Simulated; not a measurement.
# LuSb (Fm-3m): cell relaxations under several functionals in Python

Aim: cell relaxations under several functionals, for LuSb (Fm-3m), run from a script.

All numbers are computed with the Python package of the program. The levels of theory stand in the script.

**Experimental background.**

All the values come from films grown by molecular-beam epitaxy on GaSb(001) [1, 2]. The substrate's lattice parameter is about 0.7% larger than that of LuSb [2], so a coherent film would be under slight in-plane tension.

Shubnikov–de Haas (SdH) oscillations at 2 K give Fermi wavevectors for films of two thicknesses. From 40 to 20 monolayers, the hole pocket β at Γ shrinks from 0.1504 to 0.1436 Å⁻¹, while the electron pocket α at X, along its semi-minor axis, barely changes, from 0.112 to 0.1107 Å⁻¹ [1]. The source attributes the change in electronic structure to dimensional confinement [1]. The 40-monolayer values are therefore the ones to set beside a bulk calculation; the thinner film calls for a slab.

Effective masses come from two techniques. Thermal damping of the SdH oscillations gives 0.19 mₑ for α and 0.22 mₑ for β in a 14.2 nm film [2]. These are cyclotron masses, to be compared with a calculated orbital average. Parabolic fits to photoemission bands give masses along single directions: 0.09 and 1.02 mₑ along the minor and major axes of α, 0.26 mₑ for β along [100], and 0.45 and 0.36 mₑ for the hole pocket δ along [100] and [110] [2]. Spin–orbit coupling is essential in calculating the hole masses, since it splits the Sb 5p bands at Γ by several tenths of an eV.

A Bloch–Grüneisen description of the resistivity gives a Debye temperature of 267 K, far below that of single crystals [2]. It comes from a thin film with growth defects and is doubtful as a test of bulk phonons.

Sources

[1] "Controlling magnetoresistance by tuning semimetallicity through dimensional confinement and heteroepitaxy" (2020, arXiv:2002.06167)
[2] "Weak antilocalization in quasi-two-dimensional electronic states of epitaxial LuSb thin films" (2019, arXiv:1902.00048)

This is context; the session makes no direct comparison.

## (1) Starting point

The structure is cubic, space group Fm-3m (No. 225). Conventional cell: a = 6.079 Å, b = 6.079 Å, c = 6.079 Å, α = 90.00°, β = 90.00°, γ = 90.00°. Lu (site symmetry m-3m) is surrounded by 6 Sb at 3.04 Å. Around Sb (site symmetry m-3m) lie 6 Lu at 3.04 Å.

lusb.xyz, read by the script:

```xyz
2
Lattice="0.0 3.03933085 3.03933085 3.03933085 0.0 3.03933085 3.03933085 3.03933085 0.0" Properties=species:S:1:pos:R:3 pbc="T T T"
Lu    0.00000000    0.00000000    0.00000000
Sb    3.03933085    3.03933085    3.03933085
```

## (2) The code

Contents of lattice_lusb.py:

```python
"""Relaxed cell of LuSb under several functionals."""

import warnings

import dft as az
import numpy as np

def edges_and_angles(cell):
    cell = np.asarray(cell)
    a, b, c = np.linalg.norm(cell, axis=1)
    cosines = cell[1] @ cell[2] / (b * c), cell[0] @ cell[2] / (a * c), cell[0] @ cell[1] / (a * b)
    return (a, b, c, *np.degrees(np.arccos(cosines)))

warnings.simplefilter("ignore", az.DeckWarning)

cell = az.Crystal.from_extxyz("lusb.xyz")

calc = (
    cell.calculation()
    .kpoints(7, 7, 7)
    .occupations("fermi_dirac", width=0.1)
    .relax(cell=True, force_tolerance=0.05)
)

levels = [("pbesol", "d3bj"), ("blyp", "d3bj"), ("lda", "none")]
print("level            a       b       c    alpha   beta  gamma  V/atom  steps")
for name, dispersion in levels:
    seen = []
    run = calc.functional(name, dispersion=dispersion).session().plan()
    outcome = run.execute(on_event=lambda e: seen.append(e) if e["event"] == "relax_step" else None)
    cell = outcome.lattice.cell_ang
    label = name if dispersion == "none" else f"{name}+{dispersion}"
    print("{:13s} {:7.4f} {:7.4f} {:7.4f} {:6.2f} {:6.2f} {:6.2f}".format(label, *edges_and_angles(cell)), f"{abs(np.linalg.det(cell)) / len(outcome.lattice.sites):7.3f} {len(seen):5d}")
```

## (3) The input behind the calls

The package turns the script's settings into the engine's input (first run):

```yaml
crystal:
  lattice:
    - [0.0, 3.03933085, 3.03933085]
    - [3.03933085, 0.0, 3.03933085]
    - [3.03933085, 3.03933085, 0.0]
  atoms:
    - { symbol: Lu, position: [0.0, 0.0, 0.0] }
    - { symbol: Sb, position: [0.5, 0.5, 0.5] }
kpoints:
  mp_grid:
    grid: [7, 7, 7]
hamiltonian:
  xc: pbesol
  dispersion: d3bj
scf:
  occupations:
    method: fermi_dirac
    width: 0.1
relax:
  f_tol: 0.05
  cell: {}
```

## (4) Running it

Launch:

```
$ python lattice_lusb.py
```

Standard output:

```text
level            a       b       c    alpha   beta  gamma  V/atom  steps
pbesol+d3bj    4.1821  4.1821  4.1821  60.00  60.00  60.00  25.860     5
blyp+d3bj      4.2427  4.2427  4.2427  60.00  60.00  60.00  27.002     5
lda            4.1924  4.1924  4.1924  60.00  60.00  60.00  26.053     7
```

It took 28 s on 1 thread of Arm Neoverse V2, shared host; peak memory 0.44 GiB.

## (5) Inputs of later runs

The engine's inputs for the other runs:

Run 2, against run 1:

```diff
@@ -13 +13 @@
-  xc: pbesol
+  xc: blyp
```

Run 3, against run 1:

```diff
@@ -13,2 +13,2 @@
-  xc: pbesol
-  dispersion: d3bj
+  xc: lda
+  dispersion: none
```

Lines on the test bed's own set-up are left out of the output.

## (6) The engine's runs

From the records of these 3 runs:

| run | functional | dispersion | energy (eV/atom) | final volume (Å³/atom) | pressure (GPa) | SCF cycles in all | CPU time (s) |
| --- | --- | --- | --- | --- | --- | --- | --- |
| 1 | pbesol | d3bj | -10511.2907 | 25.86 | -0.05 | 36 | 8 |
| 2 | blyp | d3bj | -10630.6355 | 27.00 | -0.01 | 34 | 7.8 |
| 3 | lda | none | -10415.4588 | 26.05 | 0.00 | 46 | 11 |

Energies are free energies F = E - TS of the smeared occupations. Totals hang on method, basis and potentials, so only like runs compare.

## (7) Path of the relaxation of run 1

The steps of the relaxation:

| step | E - E(step 1) (eV/cell) | largest force component (eV/Å) | pressure (GPa) | volume (Å³) |
| --- | --- | --- | --- | --- |
| 1 | 0.0000 | 0.0000 | -5.14 | 56.15 |
| 2 | -0.0257 | 0.0000 | 5.48 | 48.42 |
| 3 | -0.0769 | 0.0000 | -0.59 | 52.12 |
| 4 | -0.0778 | 0.0000 | -0.04 | 51.72 |
| 5 | -0.0767 | 0.0000 | -0.05 | 51.72 |

Step 1 is the start. Step 5 repeats the geometry before it on a plane-wave basis chosen anew for that cell, so its energy need not be comparable with the rows above.

Lengths and angles in the start's conventional setting:

|  | before | after | change |
| --- | --- | --- | --- |
| a (Å) | 6.079 | 5.914 | -2.7 % |
| b (Å) | 6.079 | 5.914 | -2.7 % |
| c (Å) | 6.079 | 5.914 | -2.7 % |
| volume (Å³/atom) | 28.08 | 25.86 | -7.9 % |
| shortest distance (Å) | 3.039 | 2.957 | -2.7 % |
| space group (0.01 Å) | Fm-3m | Fm-3m | same |

Forces and stress were held to the start's 48 operations: a distortion of lower symmetry was not tested.

## (8) How the relaxation of run 3 went

Step by step:

```csv
step,energy from step 1 (eV/cell),largest force component (eV/Å),pressure (GPa),volume (Å³)
1,0.0000,0.0000,-4.68,56.15
2,-0.0205,0.0000,4.91,49.08
3,-0.0632,0.0000,-0.49,52.47
4,-0.0638,0.0000,-0.04,52.14
5,-0.0629,0.0000,-0.05,52.14
6,-0.0629,0.0000,0.00,52.11
7,-0.0629,0.0000,0.00,52.11
```

Step 1 is the start. Steps 5, 7 each repeat the geometry before them on a plane-wave basis chosen anew, so the energy can jump there without any move.

Lengths and angles in the start's conventional setting:

|  | before | after | change |
| --- | --- | --- | --- |
| a (Å) | 6.079 | 5.929 | -2.5 % |
| b (Å) | 6.079 | 5.929 | -2.5 % |
| c (Å) | 6.079 | 5.929 | -2.5 % |
| volume (Å³/atom) | 28.08 | 26.05 | -7.2 % |
| shortest distance (Å) | 3.039 | 2.965 | -2.5 % |
| space group (0.01 Å) | Fm-3m | Fm-3m | same |

The run keeps the 48 symmetry operations of the start, so it could not have lowered the symmetry.

## (9) What came out

| quantity | value |
| --- | --- |
| runs compared | 3 |
| relaxed volume | 25.86 (pbesol d3bj) to 27.00 Å³/atom (blyp d3bj) |

From smallest to largest: PBEsol+D3BJ (25.86 Å³ an atom, -7.9 % against the start), LDA (26.05 Å³ an atom, -7.2 % against the start) and BLYP+D3BJ (27.00 Å³ an atom, -3.8 % against the start). The spread is 4.4 % in volume. In run 1, the volume shrank by 7.9 % over 3 moves, and the space group stayed Fm-3m. In run 3, over 4 moves the cell shrank by 7.2 % in volume, and the space group stayed Fm-3m. Reading the output:
- Forces vanish by symmetry, so the ions can't move, and the end may be a saddle.
- BLYP and dispersion corrections can be off by several per cent in the lattices of metals, and by several GPa in the pressure at a fixed cell.
- For a metal this k-point mesh is coarse: on a finer one energies can move by several to tens of meV an atom and pressures by half a GPa or more, differences at one mesh by less.
- Edges and angles that the script prints are those of the cell as typed, here a primitive one.
- This cell is a computed structure, which may not be the phase found in nature.
